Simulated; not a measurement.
# Nb2O5: the cost of one run

Computed with an electronic-structure code (DFT PBEsol, scalar-relativistic, plane waves, PAW, unless a step's input says otherwise).

27 further runs of the same task are left out: 27 set aside as unsound or not needed.

## 1. Starting point

Symmetry: C2/m, No. 12, monoclinic system. Conventional cell: a = 12.867 Å, b = 3.821 Å, c = 3.960 Å, α = 90.00°, β = 90.66°, γ = 90.00°. Nb (site symmetry m) has 6 O at 1.78 to 2.19 Å as nearest neighbours. Around O (site symmetry m) lie 2 Nb at 1.78 to 2.18 Å. O (site symmetry 2/m) is surrounded by 2 Nb at 1.90 Å. Around O (site symmetry m) lie 3 Nb at 1.99 to 2.19 Å.

Coordinates:

```
Nb O
1.0
     6.43338   -1.91033    0.01013
     6.43338    1.91033    0.01013
    -0.05193    0.00000    3.95965
Nb O
2 5
Direct
  0.85337 0.85337 0.93712
  0.14663 0.14663 0.06288
  0.85116 0.85116 0.48676
  0.14884 0.14884 0.51324
  0.00000 0.00000 0.00000
  0.68483 0.68483 0.00379
  0.31517 0.31517 0.99621
```

It goes back to an entry of the Materials Project, which need not be the stable form.

It is the result of an earlier relaxation at this level (volume 13.90 Å³/atom; gap on the mesh: 2.19 eV).

## 2. Plan of the line

The energy is mapped over two normal modes frozen in (zone-centre modes of the cell shown).

First coordinate, amplitude of mode 4 (119 cm⁻¹), largest displacement: 11 values from −0.210 Å. Second coordinate, amplitude of mode 12 (294 cm⁻¹), largest displacement: 11 values from −0.186 Å.

Nothing else is relaxed (the cell and all other modes fixed). Energies count from the relaxed high-symmetry cell. Points are written as (first, second).

The modes come from a phonon run on the reference cell, made beforehand.

Displacement patterns for an amplitude of 1 (Å):

```tsv
atom	x1	y1	z1	x2	y2	z2
Nb1	-0.033	0.000	0.999	0.045	0.000	-0.046
Nb2	0.033	0.000	-0.999	0.045	0.000	-0.046
O3	-0.219	0.000	0.852	-0.132	0.000	-0.004
O4	0.219	0.000	-0.852	-0.132	0.000	-0.004
O5	0.000	0.000	0.000	-0.141	0.000	0.990
O6	-0.132	0.000	-0.743	-0.056	0.000	-0.225
O7	0.132	0.000	0.743	-0.056	0.000	-0.225
```

## 3. The run at (−0.084 Å, −0.149 Å)

File input.yaml:

```yaml
crystal:
  lattice:
    - [6.433382535, -1.9103346025, 0.0101269522]
    - [6.433382535, 1.9103346025, 0.0101269522]
    - [-0.0519317653, 0.0, 3.9596456149]
  atoms:
    - { symbol: Nb, position: [0.852989292, 0.852989292, 0.9176418416] }
    - { symbol: Nb, position: [0.1459939034, 0.1459939034, 0.085802607] }
    - { symbol: O, position: [0.8540526844, 0.8540526844, 0.4688245406] }
    - { symbol: O, position: [0.1490103326, 0.1490103326, 0.5314538286] }
    - { symbol: O, position: [0.0014845754, 0.0014845754, -0.0372093666] }
    - { symbol: O, position: [0.686429624, 0.686429624, 0.0280082049] }
    - { symbol: O, position: [0.314927379, 0.314927379, 0.9889208409] }
basis:
  ecutwfc: 520.0
kpoints:
  mp_grid: { grid: [8, 8, 8] }
hamiltonian:
  xc: pbesol
  pseudopotentials: { kind: paw, paw: { folder: soft_1 } }
scf:
  occupations: { method: gaussian, width: 0.05 }
output:
  forces: true
  stress: true
  eigenvalues: true
```

Launch:

```
$ dft run input.yaml --threads 4 --pin off --max-ram 8192MiB --backend cpu --events-out ev --progress --plain --runs-dir out
```

Q: Estimate wall time and peak memory on 4 threads of Arm Neoverse V2, shared host.

About 15 s, with a peak of 0.76 GiB.
